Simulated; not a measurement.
# Si: normal modes

Aim: for Si, relax the cell and compute the harmonic modes.

Method: DFT r2SCAN, scalar-relativistic, plane waves, PAW.

1 further run of the same task is left out (set aside as unsound or not needed). Runs told in other sessions of the task aren't counted.

### Step 1. The starting structure

Symmetry: I4/mmm, No. 139, tetragonal system. Conventional cell: a = 3.254 Å, b = 3.254 Å, c = 2.641 Å, α = 90.00°, β = 90.00°, γ = 90.00°. Si (site symmetry 4/mmm) has 10 Si at 2.64 to 2.65 Å in its first shell of neighbours.

Structure file:

```cif
data_structure
_symmetry_space_group_name_H-M 'P 1'
_symmetry_Int_Tables_number 1
_cell_length_a 2.6527
_cell_length_b 2.6527
_cell_length_c 2.6527
_cell_angle_alpha 104.343
_cell_angle_beta 104.343
_cell_angle_gamma 120.301
_cell_volume 13.98
loop_
_atom_site_label
_atom_site_type_symbol
_atom_site_fract_x
_atom_site_fract_y
_atom_site_fract_z
_atom_site_occupancy
Si1 Si 0.00000 0.00000 0.00000 1
```

Source of the structure: the Materials Project (structure only).

### Step 2. A first look at the start

File input.yaml:

```yaml
crystal:
  lattice:
    - [-1.62691493, 1.62691493, 1.32032985]
    - [1.62691493, -1.62691493, 1.32032985]
    - [1.62691493, 1.62691493, -1.32032985]
  atoms:
    - { symbol: Si, position: [0.0, 0.0, 0.0] }
basis:
  ecutwfc: 500
kpoints:
  mp_grid: { grid: [8, 8, 8] }
hamiltonian:
  xc: r2scan
scf:
  occupations: { method: gaussian, width: 0.1 }
output:
  forces: true
  stress: true
  eigenvalues: true
```

Launch:

```
dft run input.yaml --threads 2 --pin off --max-ram 5120MiB --backend cpu --events-out ev --progress --plain --runs-dir out
```

Log:

```text
[... 31 lines left out ...]
SCF 1 converged in 6 iterations: F = -638.434949 eV  dr2 = 1.71e-9
SCF converged after 6 iterations
Free energy (F): -638.434949 eV
Harris-Foulkes:  -638.434949 eV  (|F-HF|=9.55e-10)
Internal energy: -638.434124 eV  (E = F + TS)
E sigma→0 (E₀):  -638.434536 eV
Entropy (-TS):   -0.000826 eV (-0.826 meV/atom)
Fermi energy:    11.471148 eV
--- Per-component energies (eV) ---
  E_band       = 20.058527
  E_kinetic    = 41.848237
  E_local      = 4.371833  (includes V_loc(G=0)·N_el)
  E_nonlocal   = 24.214482
  E_hartree    = 0.459101
  E_xc         = -52.418596
  E_vxc        = -51.571492  (∫ρ·V_xc dr)
  E_paw        = -518.961816  (= ΣΔE_a)
  E_vpaw       = -1.983295  (= ΣTr[D̂ρ^β])
  E_aug_tail   = 0.000005  (compensation charges beyond the density's cutoff)
  E_vtau       = 2.260574  (kinetic-family band-sum trace: ∫τ·v_τ [+ j·A + Jᵃ·Aᵃ] dr)
  E_ewald      = -137.870934
  E_core_change = -0.076433  (= ΣΔE_core)
  E_smearing   = -0.000826  (= −TS)
  E_closure    = -0.000000  (closes the sum)
  Σ components = -638.434949   (vs F -638.434949, Δ=0.00e0)
--- Forces (eV/Å), atoms counted from 1 ---
  atom   1  Si     0.00000000    -0.00000000     0.00000000
  max |Σ_I F_I| component: 1.34e-32 eV/Å
--- Stress (GPa, compression-positive) ---
        3.335129      -0.000000      -0.000000
       -0.000000       3.335129       0.000000
       -0.000000       0.000000      -5.766859
  P = ⅓ Tr σ = 0.3011 GPa (3.011 kbar)
--- Band table (eV; the first three rows and the last of 59) ---
  k-point 0: bands = ["-4.4497", "21.2739", "22.0727", "22.0727", "25.0744", "26.2866"]
  k-point 1: bands = ["-3.9960", "16.5632", "22.3522", "23.8082", "24.2125", "26.3940"]
  k-point 2: bands = ["-2.6425", "11.3334", "22.4218", "23.0613", "24.1317", "24.8514"]
  k-point 58: bands = ["8.5673", "8.5673", "9.8584", "12.4362", "15.7159", "18.2545"]
```

Wall time 0.62 s (2 threads of Arm Neoverse V2, shared host); peak memory 0.27 GiB.

The probe gives pressure 0.3 GPa, largest force 0.00 eV/Å, gap on this mesh none (metal). By this gap the next run takes a mesh of 20×20×20.

### Step 3. Full relaxation

input.yaml, as its differences from that of step 2:

```diff
@@ -10,3 +10,3 @@
 kpoints:
-  mp_grid: { grid: [8, 8, 8] }
+  mp_grid: { grid: [20, 20, 20] }
 hamiltonian:
@@ -19 +19,6 @@
   eigenvalues: true
+relax:
+  adjacent_minimum: "off"
+  f_tol: 0.005
+  max_steps: 80
+  cell: { stress_tol: 0.05 }
```

Launch:

```
dft run input.yaml --threads 2 --pin off --max-ram 5120MiB --backend cpu --events-out ev --progress --plain --runs-dir out
```

Log:

```text
Warning: RAYON_NUM_THREADS=2 ignored (pool sized by the plan → 2); use --threads N
Engine: dft, aarch64-unknown-linux-gnu
Pseudopotentials: kind: paw
Pseudopotential: Si, paw, valence charge 4, recommended cutoff 500 eV (meta_gga), Si.paw
Functional definition: r2SCAN
  parameter k0 = 0.174
  parameter k1 = 0.065
  parameter a1 = 4.9479
  exchange = r2scan_x(k0 = k0, k1 = k1, a1 = a1)
  correlation = r2scan_c
Crystal: 1 atoms, lattice volume = 13.979 Å³
Basis set: ecut = 500 eV, 357 PW (Γ), exchange–correlation on 80×80×80 points (64 copies of the dense FFT grid, shifted against one another)
Bands: 6, of which v1, the nominal top of the filled ones, is band 2 counted from 1 (1 counted from 0)
Symmetry: 16 space group operations
Space group: I4/mmm (ITA 139), of the structure as read, at distance tolerance 2.4e-5 Å
k-points: 641 of 8000
Non-local potential: Si, projectors of the file, l = 0: 2, l = 1: 2, l = 2: 2
PAW form: soft (Blöchl's): semilocal exchange-correlation on the pseudo side does not see the compensation charge
PAW frozen core: Si, regenerated for the run's functional (the file was generated under x = pbe(κ = 0.804, μ = 0.2195149727645171), c = pbe(β = 0.06672455060314922))
PAW one-centre angular grid: Si, 302 points (default); XC on 160 Gauss nodes
Initial density: superposition of atomic densities (neutral atoms: chi_scale 0, normalization atom), corrected by the library's trained network
Initial wavefunctions: pseudopotential atomic-orbital guess
Functional: x = r2scan, c = r2scan; τ floored in thin density (d = 2e-4 eV/Å³)
SCF iter   1: F=—  HF=-638.382871 eV  |F-HF|=—  |Δ(HF+E_count)|=         —  Δρ=5.86e-3  dr2=4.52e-3  dr2_τ=4.81e-3  ethr=1.77e-3  ⟨swp⟩=5.2  Hψ=36957  notcnv=0
preconditioner: auto → none  [metal: Δε(μ)=0.029 eV  Ē_g=14.995 eV  σ=0.100 eV  W_gap=0.16  n_scr=0 (ndim 8)  ℏωp=19.9 eV  f_vac=0.000  D(μ)=0.42/eV (n_scr^D=0)]
SCF iter   2: F=—  HF=-638.394134 eV  |F-HF|=—  |Δ(HF+E_count)|=   1.13e-2  Δρ=3.36e-3  dr2=1.38e-3  dr2_τ=2.92e-6  ethr=1.13e-4  ⟨swp⟩=2.5  Hψ=12552  notcnv=0  defer=155
SCF iter   3: F=—  HF=-638.394114 eV  |F-HF|=—  |Δ(HF+E_count)|=   1.98e-5  Δρ=5.40e-4  dr2=3.65e-5  dr2_τ=1.06e-6  ethr=3.45e-5  ⟨swp⟩=2.1  Hψ=4870  notcnv=0  defer=155
SCF iter   4: F=—  HF=-638.394133 eV  |F-HF|=—  |Δ(HF+E_count)|=   1.93e-5  Δρ=6.44e-5  dr2=3.72e-7  dr2_τ=5.62e-9  ethr=9.13e-7  ⟨swp⟩=2.4  Hψ=4960  notcnv=0  defer=155
iter 5 did not close the SCF: its close was put off for the readings that it lacked (scf_convergence_deferred on its scf_iter line)
SCF iter   5: F=-638.394134 eV  HF=-638.394134 eV  |F-HF|=2.47e-8  |Δ(HF+E_count)|=   5.07e-7  Δρ=1.63e-5  dr2=2.44e-8  dr2_τ=3.06e-10  ethr=9.30e-9  ⟨swp⟩=2.0  Hψ=4961  notcnv=0  defer=155
SCF iter   6: F=-638.394134 eV  HF=-638.394134 eV  |F-HF|=1.42e-9  |Δ(HF+E_count)|=   3.11e-8  Δρ=2.45e-6  dr2=4.15e-10  dr2_τ=7.32e-12  ethr=6.11e-10  ⟨swp⟩=3.0  Hψ=13906  notcnv=0
SCF 1 converged in 6 iterations: F = -638.394134 eV  dr2 = 4.15e-10
relax step   1: F+E_penalty+E_count = -638.39413389 eV  Δ(F+E_penalty+E_count) = +0.000e0 eV  max|allowed force component| = 0.000e0 eV/Å  Δτ_max = 0.0000 Å  P = +0.006 GPa  Ω = 13.979 Å³  (6 SCF iters, dr2 threshold 1.00e-7 eV, accepted)
Crystal: 1 atoms, lattice volume = 14.001 Å³
Initial density: handed on by an earlier stage of this run
Initial wavefunctions: those handed on with the density
iter 1 solved again at ethr=1.20e-6 eV; its pass at ethr=3.10e-3 eV (dr2=4.81e-5 eV) is discarded
SCF iter   1: F=—  HF=-638.395279 eV  |F-HF|=—  |Δ(HF+E_count)|=         —  Δρ=5.68e-4  dr2=4.74e-5  dr2_τ=2.11e-6  ethr=1.20e-6  ⟨swp⟩=2.2  Hψ=39118  notcnv=0
preconditioner: auto → none  [metal: Δε(μ)=0.016 eV  Ē_g=14.960 eV  σ=0.100 eV  W_gap=0.09  n_scr=0 (ndim 8)  ℏωp=19.8 eV  f_vac=0.000  D(μ)=0.44/eV (n_scr^D=0)]
SCF iter   2: F=—  HF=-638.395278 eV  |F-HF|=—  |Δ(HF+E_count)|=   7.32e-7  Δρ=2.38e-4  dr2=7.82e-6  dr2_τ=5.72e-9  ethr=1.19e-6  ⟨swp⟩=1.0  Hψ=3858  notcnv=0
SCF iter   3: F=-638.395277 eV  HF=-638.395277 eV  |F-HF|=1.78e-7  |Δ(HF+E_count)|=   8.25e-7  Δρ=2.69e-5  dr2=7.07e-8  dr2_τ=8.07e-10  ethr=2.50e-9  ⟨swp⟩=3.9  Hψ=18619  notcnv=0
SCF 2 converged in 3 iterations: F = -638.395277 eV  dr2 = 7.07e-8
relax step   2: F+E_penalty+E_count = -638.39527724 eV  Δ(F+E_penalty+E_count) = -1.143e-3 eV  max|allowed force component| = 0.000e0 eV/Å  Δτ_max = 0.0000 Å  P = -0.077 GPa  Ω = 14.001 Å³  energy of the carried Pulay correction = -6.684e-7 eV  (3 SCF iters, dr2 threshold 1.00e-7 eV, accepted)
Crystal: 1 atoms, lattice volume = 13.881 Å³
Basis set: ecut = 500 eV, 345 PW (Γ), exchange–correlation on 80×80×80 points (64 copies of the dense FFT grid, shifted against one another)
iter 1 solved again at ethr=8.51e-5 eV; its pass at ethr=3.10e-3 eV (dr2=3.40e-3 eV) is discarded
SCF iter   1: F=—  HF=-638.395091 eV  |F-HF|=—  |Δ(HF+E_count)|=         —  Δρ=4.95e-3  dr2=3.52e-3  dr2_τ=1.67e-4  ethr=8.51e-5  ⟨swp⟩=1.0  Hψ=43006  notcnv=0
preconditioner: auto → none  [metal: Δε(μ)=0.025 eV  Ē_g=15.078 eV  σ=0.100 eV  W_gap=0.14  n_scr=0 (ndim 8)  ℏωp=19.9 eV  f_vac=0.000  D(μ)=0.46/eV (n_scr^D=0)]
SCF iter   2: F=—  HF=-638.394492 eV  |F-HF|=—  |Δ(HF+E_count)|=   5.99e-4  Δρ=2.10e-3  dr2=6.13e-4  dr2_τ=4.01e-7  ethr=8.51e-5  ⟨swp⟩=1.0  Hψ=3846  notcnv=0
SCF iter   3: F=—  HF=-638.394473 eV  |F-HF|=—  |Δ(HF+E_count)|=   1.91e-5  Δρ=2.31e-4  dr2=5.30e-6  dr2_τ=2.27e-8  ethr=1.53e-5  ⟨swp⟩=2.0  Hψ=5080  notcnv=0
SCF iter   4: F=—  HF=-638.394487 eV  |F-HF|=—  |Δ(HF+E_count)|=   1.36e-5  Δρ=9.48e-5  dr2=9.24e-7  dr2_τ=3.15e-9  ethr=1.32e-7  ⟨swp⟩=2.1  Hψ=5107  notcnv=0
SCF iter   5: F=-638.394489 eV  HF=-638.394489 eV  |F-HF|=9.29e-9  |Δ(HF+E_count)|=   2.69e-6  Δρ=5.61e-6  dr2=2.16e-9  dr2_τ=2.17e-11  ethr=2.50e-9  ⟨swp⟩=4.0  Hψ=23017  notcnv=0
SCF 3 converged in 5 iterations: F = -638.394489 eV  dr2 = 2.16e-9
relax step   3: F+E_penalty+E_count = -638.39448936 eV  Δ(F+E_penalty+E_count) = +7.879e-4 eV  max|allowed force component| = 0.000e0 eV/Å  Δτ_max = 0.0000 Å  P = +1.837 GPa  Ω = 13.881 Å³  energy of the carried Pulay correction = +6.697e-6 eV  (5 SCF iters, dr2 threshold 1.00e-7 eV, rejected (line search))
Crystal: 1 atoms, lattice volume = 14.211 Å³
iter 1 solved again at ethr=2.02e-5 eV; its pass at ethr=3.10e-3 eV (dr2=8.07e-4 eV) is discarded
SCF iter   1: F=—  HF=-638.396090 eV  |F-HF|=—  |Δ(HF+E_count)|=         —  Δρ=2.37e-3  dr2=7.86e-4  dr2_τ=1.76e-4  ethr=2.02e-5  ⟨swp⟩=1.0  Hψ=39962  notcnv=0
preconditioner: auto → none  [metal: Δε(μ)=0.015 eV  Ē_g=14.829 eV  σ=0.100 eV  W_gap=0.09  n_scr=0 (ndim 8)  ℏωp=19.7 eV  f_vac=0.000  D(μ)=0.43/eV (n_scr^D=0)]
SCF iter   2: F=—  HF=-638.396460 eV  |F-HF|=—  |Δ(HF+E_count)|=   3.70e-4  Δρ=1.12e-3  dr2=1.72e-4  dr2_τ=1.46e-7  ethr=1.96e-5  ⟨swp⟩=2.0  Hψ=5109  notcnv=0
SCF iter   3: F=—  HF=-638.396470 eV  |F-HF|=—  |Δ(HF+E_count)|=   1.02e-5  Δρ=8.87e-5  dr2=8.38e-7  dr2_τ=1.12e-8  ethr=4.31e-6  ⟨swp⟩=2.0  Hψ=5110  notcnv=0
SCF iter   4: F=—  HF=-638.396472 eV  |F-HF|=—  |Δ(HF+E_count)|=   1.28e-6  Δρ=2.85e-5  dr2=7.98e-8  dr2_τ=6.15e-10  ethr=2.10e-8  ⟨swp⟩=2.2  Hψ=5046  notcnv=0
SCF iter   5: F=—  HF=-638.396472 eV  |F-HF|=—  |Δ(HF+E_count)|=   2.65e-7  Δρ=5.19e-6  dr2=2.80e-9  dr2_τ=3.01e-11  ethr=2.00e-9  ⟨swp⟩=2.0  Hψ=5141  notcnv=0
SCF iter   6: F=—  HF=-638.396472 eV  |F-HF|=—  |Δ(HF+E_count)|=   1.06e-8  Δρ=9.39e-7  dr2=1.05e-10  dr2_τ=1.45e-12  ethr=7.01e-11  ⟨swp⟩=2.0  Hψ=5152  notcnv=0
SCF iter   7: F=-638.396472 eV  HF=-638.396472 eV  |F-HF|=4.55e-13  |Δ(HF+E_count)|=  3.13e-10  Δρ=6.41e-8  dr2=5.07e-13  dr2_τ=2.15e-15  ethr=1.00e-12  ⟨swp⟩=5.2  Hψ=11128  notcnv=0
SCF 4 converged in 7 iterations: F = -638.396472 eV  dr2 = 5.07e-13
relax step   4: F+E_penalty+E_count = -638.39647184 eV  Δ(F+E_penalty+E_count) = -1.195e-3 eV  max|allowed force component| = 0.000e0 eV/Å  Δτ_max = 0.0000 Å  P = -1.018 GPa  Ω = 14.211 Å³  energy of the carried Pulay correction = -8.414e-6 eV  (7 SCF iters, accepted)
Crystal: 1 atoms, lattice volume = 14.072 Å³
iter 1 solved again at ethr=1.52e-6 eV; its pass at ethr=3.10e-3 eV (dr2=6.07e-5 eV) is discarded
SCF iter   1: F=—  HF=-638.396921 eV  |F-HF|=—  |Δ(HF+E_count)|=         —  Δρ=6.77e-4  dr2=6.03e-5  dr2_τ=2.54e-5  ethr=1.52e-6  ⟨swp⟩=2.0  Hψ=38669  notcnv=0
preconditioner: auto → none  [metal: Δε(μ)=0.002 eV  Ē_g=14.933 eV  σ=0.100 eV  W_gap=0.01  n_scr=0 (ndim 8)  ℏωp=19.8 eV  f_vac=0.000  D(μ)=0.44/eV (n_scr^D=0)]
SCF iter   2: F=—  HF=-638.396993 eV  |F-HF|=—  |Δ(HF+E_count)|=   7.19e-5  Δρ=3.45e-4  dr2=1.51e-5  dr2_τ=1.92e-8  ethr=1.51e-6  ⟨swp⟩=2.2  Hψ=5137  notcnv=0
SCF iter   3: F=-638.396995 eV  HF=-638.396995 eV  |F-HF|=5.46e-9  |Δ(HF+E_count)|=   2.29e-6  Δρ=2.65e-5  dr2=8.59e-8  dr2_τ=2.95e-9  ethr=2.50e-9  ⟨swp⟩=4.2  Hψ=23862  notcnv=0
SCF 5 converged in 3 iterations: F = -638.396995 eV  dr2 = 8.59e-8
relax step   5: F+E_penalty+E_count = -638.39699491 eV  Δ(F+E_penalty+E_count) = -5.231e-4 eV  max|allowed force component| = 0.000e0 eV/Å  Δτ_max = 0.0000 Å  P = -0.062 GPa  Ω = 14.072 Å³  energy of the carried Pulay correction = -2.226e-6 eV  (3 SCF iters, dr2 threshold 1.00e-7 eV, accepted)
Crystal: 1 atoms, lattice volume = 14.048 Å³
iter 1 solved again at ethr=7.30e-7 eV; its pass at ethr=3.10e-3 eV (dr2=2.92e-5 eV) is discarded
SCF iter   1: F=—  HF=-638.397040 eV  |F-HF|=—  |Δ(HF+E_count)|=         —  Δρ=4.41e-4  dr2=2.90e-5  dr2_τ=1.31e-6  ethr=7.30e-7  ⟨swp⟩=2.0  Hψ=38325  notcnv=0
preconditioner: auto → none  [metal: Δε(μ)=0.005 eV  Ē_g=14.945 eV  σ=0.100 eV  W_gap=0.03  n_scr=0 (ndim 8)  ℏωp=19.8 eV  f_vac=0.000  D(μ)=0.43/eV (n_scr^D=0)]
SCF iter   2: F=—  HF=-638.397039 eV  |F-HF|=—  |Δ(HF+E_count)|=   4.44e-7  Δρ=1.81e-4  dr2=4.55e-6  dr2_τ=2.51e-9  ethr=7.24e-7  ⟨swp⟩=1.2  Hψ=3977  notcnv=0
SCF iter   3: F=-638.397038 eV  HF=-638.397038 eV  |F-HF|=5.30e-8  |Δ(HF+E_count)|=   1.03e-6  Δρ=1.44e-5  dr2=2.16e-8  dr2_τ=3.59e-10  ethr=2.32e-9  ⟨swp⟩=4.1  Hψ=14454  notcnv=0
SCF 6 converged in 3 iterations: F = -638.397038 eV  dr2 = 2.16e-8
relax step   6: F+E_penalty+E_count = -638.39703826 eV  Δ(F+E_penalty+E_count) = -4.335e-5 eV  max|allowed force component| = 0.000e0 eV/Å  Δτ_max = 0.0000 Å  P = -0.026 GPa  Ω = 14.048 Å³  energy of the carried Pulay correction = -1.348e-6 eV  (3 SCF iters, dr2 threshold 9.30e-8 eV, accepted)
Crystal: 1 atoms, lattice volume = 14.050 Å³
iter 1 solved again at ethr=1.05e-7 eV; its pass at ethr=3.10e-3 eV (dr2=4.22e-6 eV) is discarded
SCF iter   1: F=—  HF=-638.397047 eV  |F-HF|=—  |Δ(HF+E_count)|=         —  Δρ=1.69e-4  dr2=4.18e-6  dr2_τ=1.53e-7  ethr=1.05e-7  ⟨swp⟩=2.1  Hψ=38218  notcnv=0
preconditioner: auto → none  [metal: Δε(μ)=0.004 eV  Ē_g=14.947 eV  σ=0.100 eV  W_gap=0.02  n_scr=0 (ndim 8)  ℏωp=19.8 eV  f_vac=0.000  D(μ)=0.44/eV (n_scr^D=0)]
SCF iter   2: F=—  HF=-638.397047 eV  |F-HF|=—  |Δ(HF+E_count)|=   4.21e-7  Δρ=6.94e-5  dr2=6.68e-7  dr2_τ=2.52e-10  ethr=1.04e-7  ⟨swp⟩=1.0  Hψ=3872  notcnv=0
SCF iter   3: F=-638.397047 eV  HF=-638.397047 eV  |F-HF|=5.07e-9  |Δ(HF+E_count)|=   1.73e-7  Δρ=4.57e-6  dr2=2.21e-9  dr2_τ=3.46e-11  ethr=1.56e-9  ⟨swp⟩=3.1  Hψ=12287  notcnv=0
SCF 7 converged in 3 iterations: F = -638.397047 eV  dr2 = 2.21e-9
relax step   7: F+E_penalty+E_count = -638.39704661 eV  Δ(F+E_penalty+E_count) = -8.348e-6 eV  max|allowed force component| = 0.000e0 eV/Å  Δτ_max = 0.0000 Å  P = +0.003 GPa  Ω = 14.050 Å³  energy of the carried Pulay correction = -1.388e-6 eV  (3 SCF iters, dr2 threshold 6.25e-8 eV, accepted)
Crystal: 1 atoms, lattice volume = 14.049 Å³
iter 1 solved again at ethr=7.81e-9 eV; its pass at ethr=3.10e-3 eV (dr2=3.12e-7 eV) is discarded
SCF iter   1: F=—  HF=-638.397048 eV  |F-HF|=—  |Δ(HF+E_count)|=         —  Δρ=4.59e-5  dr2=3.09e-7  dr2_τ=1.24e-8  ethr=7.81e-9  ⟨swp⟩=2.1  Hψ=38217  notcnv=0
preconditioner: auto → none  [metal: Δε(μ)=0.012 eV  Ē_g=14.949 eV  σ=0.100 eV  W_gap=0.07  n_scr=0 (ndim 8)  ℏωp=19.8 eV  f_vac=0.000  D(μ)=0.44/eV (n_scr^D=0)]
SCF iter   2: F=—  HF=-638.397048 eV  |F-HF|=—  |Δ(HF+E_count)|=   3.84e-9  Δρ=1.88e-5  dr2=4.84e-8  dr2_τ=2.04e-11  ethr=7.73e-9  ⟨swp⟩=1.3  Hψ=4031  notcnv=0
SCF iter   3: F=-638.397048 eV  HF=-638.397048 eV  |F-HF|=3.05e-10  |Δ(HF+E_count)|=   1.32e-8  Δρ=1.11e-6  dr2=1.31e-10  dr2_τ=3.27e-12  ethr=1.65e-10  ⟨swp⟩=3.0  Hψ=12193  notcnv=0
SCF 8 converged in 3 iterations: F = -638.397048 eV  dr2 = 1.31e-10
relax step   8: F+E_penalty+E_count = -638.39704802 eV  Δ(F+E_penalty+E_count) = -1.418e-6 eV  max|allowed force component| = 0.000e0 eV/Å  Δτ_max = 0.0000 Å  P = +0.000 GPa  Ω = 14.049 Å³  energy of the carried Pulay correction = -1.340e-6 eV  (3 SCF iters, dr2 threshold 6.58e-9 eV, accepted)
Initial wavefunctions: pseudopotential atomic-orbital guess (no wavefunctions were taken with the density)
iter 1 solved again at ethr=1.76e-8 eV; its pass at ethr=3.10e-3 eV (dr2=7.04e-7 eV) is discarded
SCF iter   1: F=—  HF=-638.397045 eV  |F-HF|=—  |Δ(HF+E_count)|=         —  Δρ=1.88e-5  dr2=3.92e-9  dr2_τ=7.71e-9  ethr=1.76e-8  ⟨swp⟩=3.1  Hψ=49219  notcnv=0
SCF iter   2: F=—  HF=-638.397045 eV  |F-HF|=—  |Δ(HF+E_count)|=   7.09e-8  Δρ=9.68e-6  dr2=1.03e-9  dr2_τ=1.27e-10  ethr=9.80e-11  ⟨swp⟩=2.0  Hψ=5139  notcnv=0
SCF iter   3: F=-638.397045 eV  HF=-638.397045 eV  |F-HF|=6.01e-11  |Δ(HF+E_count)|=   2.60e-8  Δρ=4.97e-7  dr2=9.70e-12  dr2_τ=5.77e-13  ethr=1.00e-12  ⟨swp⟩=4.4  Hψ=15307  notcnv=0
SCF 9 converged in 3 iterations: F = -638.397045 eV  dr2 = 9.70e-12
relax step   9: F+E_penalty+E_count = -638.39704509 eV  Δ(F+E_penalty+E_count) = +2.930e-6 eV  max|allowed force component| = 0.000e0 eV/Å  Δτ_max = 0.0000 Å  P = +0.001 GPa  Ω = 14.049 Å³  stress off target by 4.17e-3 GPa  SCF on the basis re-selected at this cell (its energy is not comparable with the rows above)  (3 SCF iters)
basis re-selected at this cell: Δ(F+E_penalty+E_count) = +2.930e-6 eV, ΔP = +0.001 GPa vs the last step (what re-selecting the basis moved, of the pressure what is left beyond the Pulay correction that the steps carried, after the strain that the cell walked since its last selection, with what the two solves' SCF thresholds leave and, on support functions, any second-order correction that the steps lacked; it is no measure of the basis error at this ecutwfc). This SCF's stress stands 4.17e-3 GPa from its target on what of the cell is left free (relax.cell.stress_tol is 5.00e-2 GPa) and its largest allowed force component is 0.00e0 eV/Å (relax.f_tol is 5.00e-3 eV/Å): within both
SCF converged after 3 iterations
Free energy (F): -638.397045 eV
Harris-Foulkes:  -638.397045 eV  (|F-HF|=6.01e-11)
Internal energy: -638.394868 eV  (E = F + TS)
E sigma→0 (E₀):  -638.395956 eV
Entropy (-TS):   -0.002177 eV (-2.177 meV/atom)
Fermi energy:    11.133793 eV
--- Per-component energies (eV) ---
  E_band       = 19.780617
  E_kinetic    = 41.927363
  E_local      = 3.834312  (includes V_loc(G=0)·N_el)
  E_nonlocal   = 24.150373
  E_hartree    = 0.569730
  E_xc         = -52.393191
  E_vxc        = -51.503264  (∫ρ·V_xc dr)
  E_paw        = -518.984217  (= ΣΔE_a)
  E_vpaw       = -2.008775  (= ΣTr[D̂ρ^β])
  E_aug_tail   = 0.000005  (compensation charges beyond the density's cutoff)
  E_vtau       = 2.241143  (kinetic-family band-sum trace: ∫τ·v_τ [+ j·A + Jᵃ·Aᵃ] dr)
  E_ewald      = -137.422809
  E_core_change = -0.076433  (= ΣΔE_core)
  E_smearing   = -0.002177  (= −TS)
  E_closure    = -0.000000  (closes the sum)
  Σ components = -638.397045   (vs F -638.397045, Δ=0.00e0)
--- Forces (eV/Å), atoms counted from 1 ---
  atom   1  Si     0.00000000    -0.00000000    -0.00000000
  max |Σ_I F_I| component: 4.24e-33 eV/Å
--- Stress (GPa, compression-positive) ---
        0.000057       0.000000      -0.000000
        0.000000       0.000057      -0.000000
        0.000000       0.000000       0.004168
  P = ⅓ Tr σ = 0.0014 GPa (0.014 kbar)
--- Band table (eV; the first three rows and the last of 641) ---
  k-point 0: bands = ["-4.4849", "20.4385", "21.1492", "21.1492", "24.0871", "27.0021"]
  k-point 1: bands = ["-4.4153", "18.8771", "21.2001", "22.1134", "24.5755", "26.4029"]
  k-point 2: bands = ["-4.2065", "16.8228", "21.3516", "22.6657", "25.5395", "25.6740"]
  k-point 640: bands = ["8.0543", "8.0543", "8.8851", "12.2187", "17.1963", "19.5489"]
--- Relaxed structure (8 steps of the walk, 7 accepted, 1 SCFs on fresh bases) ---
  F+E_penalty+E_count = -638.39704509 eV   max|allowed force component| = 0.000e0 eV/Å   (the final SCF, on the basis selected at the relaxed cell)
  cell:  # Å, volume = 14.0487 Å³
    - [-1.658845713607979, 1.658845713607979, 1.2763369320401314]
    - [1.658845713607979, -1.658845713607979, 1.2763369320401314]
    - [1.658845713607979, 1.658845713607979, -1.2763369320401314]
  atoms:
    - { symbol: Si, position: [0.0, 0.0, 0.0] }
```

It took 34 s on 2 threads of Arm Neoverse V2, shared host; peak memory 0.42 GiB.

The steps of the relaxation:

```
step  E - E(step 1) (eV/cell)  largest force component (eV/Å)  pressure (GPa)  volume (Å³)
   1                   0.0000                          0.0000            0.01        13.98
   2                  -0.0011                          0.0000           -0.08        14.00
   3                  -0.0004                          0.0000            1.84        13.88
   4                  -0.0023                          0.0000           -1.02        14.21
   5                  -0.0029                          0.0000           -0.06        14.07
   6                  -0.0029                          0.0000           -0.03        14.05
   7                  -0.0029                          0.0000            0.00        14.05
   8                  -0.0029                          0.0000            0.00        14.05
   9                  -0.0029                          0.0000            0.00        14.05
```

Step 1 is the start. Step 9 repeats the geometry before it on a plane-wave basis chosen anew for that cell, so its energy need not be comparable with the rows above. Step 3 was tried and not accepted.

Lengths and angles in the start's conventional setting:

|  | before | after | change |
| --- | --- | --- | --- |
| a (Å) | 3.254 | 3.318 | +2.0 % |
| b (Å) | 3.254 | 3.318 | +2.0 % |
| c (Å) | 2.641 | 2.553 | -3.3 % |
| volume (Å³/atom) | 13.98 | 14.05 | +0.5 % |
| shortest distance (Å) | 2.641 | 2.553 | -3.3 % |
| space group (0.01 Å) | I4/mmm | I4/mmm | same |

The run keeps the 16 symmetry operations of the start, so it could not have lowered the symmetry.

(Part 1 of 2 ends here.)
